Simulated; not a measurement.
**GeAs+ (triplet): inputs that go wrong**

3 inputs are run for GeAs+ (triplet) as typed; the log has to tell whether the result can be used and what must change.

Method: the settings change from run to run; program: unnamed code, Gaussian basis.

18 further runs of the same task are left out: 7 that didn't finish, 11 set aside as unsound or not needed. Runs told in other sessions of the task aren't counted.

## (1) The system

The geometry is a PBE0/def2-TZVP stationary point (not a proven minimum) of the parent state, kept for this charge and spin. No spin-orbit coupling is included. The filled d shell of Ge, As may be among the frozen orbitals whatever the setting's name suggests.

2 atoms, charge 1, spin multiplicity 3.

Atoms are counted from 1 here; the program's logs count them from 0.

Bond lengths: Ge1–As2 2.244 Å.

## (2) Try 1

in.yaml

```yaml
crystal:
  periodic: [false, false, false]
  atoms:
    - {symbol: Ge, position_ang: [0.000000, 0.000000, 0.000000]}
    - {symbol: As, position_ang: [0.000000, 0.000000, 2.243700]}
basis:
  gaussian: {orbitals: STO-3G, fitting: {mean_field: def2-universal-jkfit}}
total_charge: 1
magnetization: {spin_polarized: false, initial_magnetization: 2}
correlation: {method: mp2, frozen_orbitals: {Ge: 20}}
accuracy: high
scf: {lower_state_search: off}
```

The run is started by

```sh
dft run in.yaml --threads 1 --pin off --events-out ev --progress --plain --max-ram 2393MiB
```

What it wrote:

```text
Functional definition: HF
  name "HF"
  cite "Fock, Z. Phys. 61, 126 (1930) doi:10.1007/BF01340294"
  parent pbe
  exchange = exact_x
  correlation = 0
these checks for a lower state are left out or cut short: stability, starts, cluster_reference, orbital_swaps, neighbouring_geometries, increment
Error: "frozen_orbitals" has no count for As
```

Run time: 0.06 s. Hardware: 1 thread of Arm Neoverse V1, shared host.

**Diagnosis.** The run was refused. The frozen-orbital counts are incomplete or too large. Fix: leave frozen_orbitals out, or give each element a count that its core has.

## (3) Try 2

in.yaml

```yaml
crystal:
  periodic: [false, false, false]
  atoms:
    - {symbol: Ge, position_ang: [0.000000, 0.000000, 0.000000]}
    - {symbol: As, position_ang: [0.000000, 0.000000, 2.243700]}
basis:
  gaussian: {orbitals: def2-mTZVP}
total_charge: 1
correlation: {method: sc_nevpt2, electrons: outside_noble_gas, active_space: {window: {electrons: 4, orbitals: 4}}}
magnetization: {spin_polarized: true, initial_magnetization: 2}
```

Launched as before.

What it wrote:

```text
Error: invalid value for `correlation.active_space`: it starts from restricted Hartree–Fock orbitals; set hamiltonian.xc: hf without magnetization.spin_polarized
```

It took 0.03 s on 1 thread of Arm Neoverse V1, shared host.

Diagnosis: The run was refused. An active space is asked on unrestricted orbitals. Fix: drop spin_polarized: true.

## (4) Try 3

in.yaml

```yaml
crystal:
  periodic: [false, false, false]
  atoms:
    - {symbol: Ge, position_ang: [0.000000, 0.000000, 0.000000]}
    - {symbol: As, position_ang: [0.000000, 0.000000, 2.243700]}
basis:
  gaussian: {orbitals: STO-3G, fitting: {mean_field: def2-universal-jkfit}}
total_charge: 1
magnetization: {spin_polarized: false, initial_magnetization: 2}
correlation: {method: ccsd_t, frozen_orbitals: {Ge: 9}}
accuracy: high
scf: {lower_state_search: full}
```

Launched as before.

What it wrote:

```text
Functional definition: HF
  name "HF"
  cite "Fock, Z. Phys. 61, 126 (1930) doi:10.1007/BF01340294"
  parent pbe
  exchange = exact_x
  correlation = 0
Error: "frozen_orbitals" has no count for As
```

It took 0.03 s on 1 thread of Arm Neoverse V1, shared host.

**Diagnosis.** The run was refused. The frozen-orbital counts are incomplete or too large. Cure: leave frozen_orbitals out, or give each element a count that its core has.

## (5) Summary

| try | level | ended | cause | time |
| --- | --- | --- | --- | --- |
| 1 | MP2 on ROHF/STO-3G | refused | the frozen-orbital counts are incomplete or too large | 0.06 s |
| 2 | NEVPT2(4,4)/def2-mTZVP | refused | an active space is asked on unrestricted orbitals | 0.03 s |
| 3 | CCSD(T) on ROHF/STO-3G | refused | the frozen-orbital counts are incomplete or too large | 0.03 s |

3 refused.
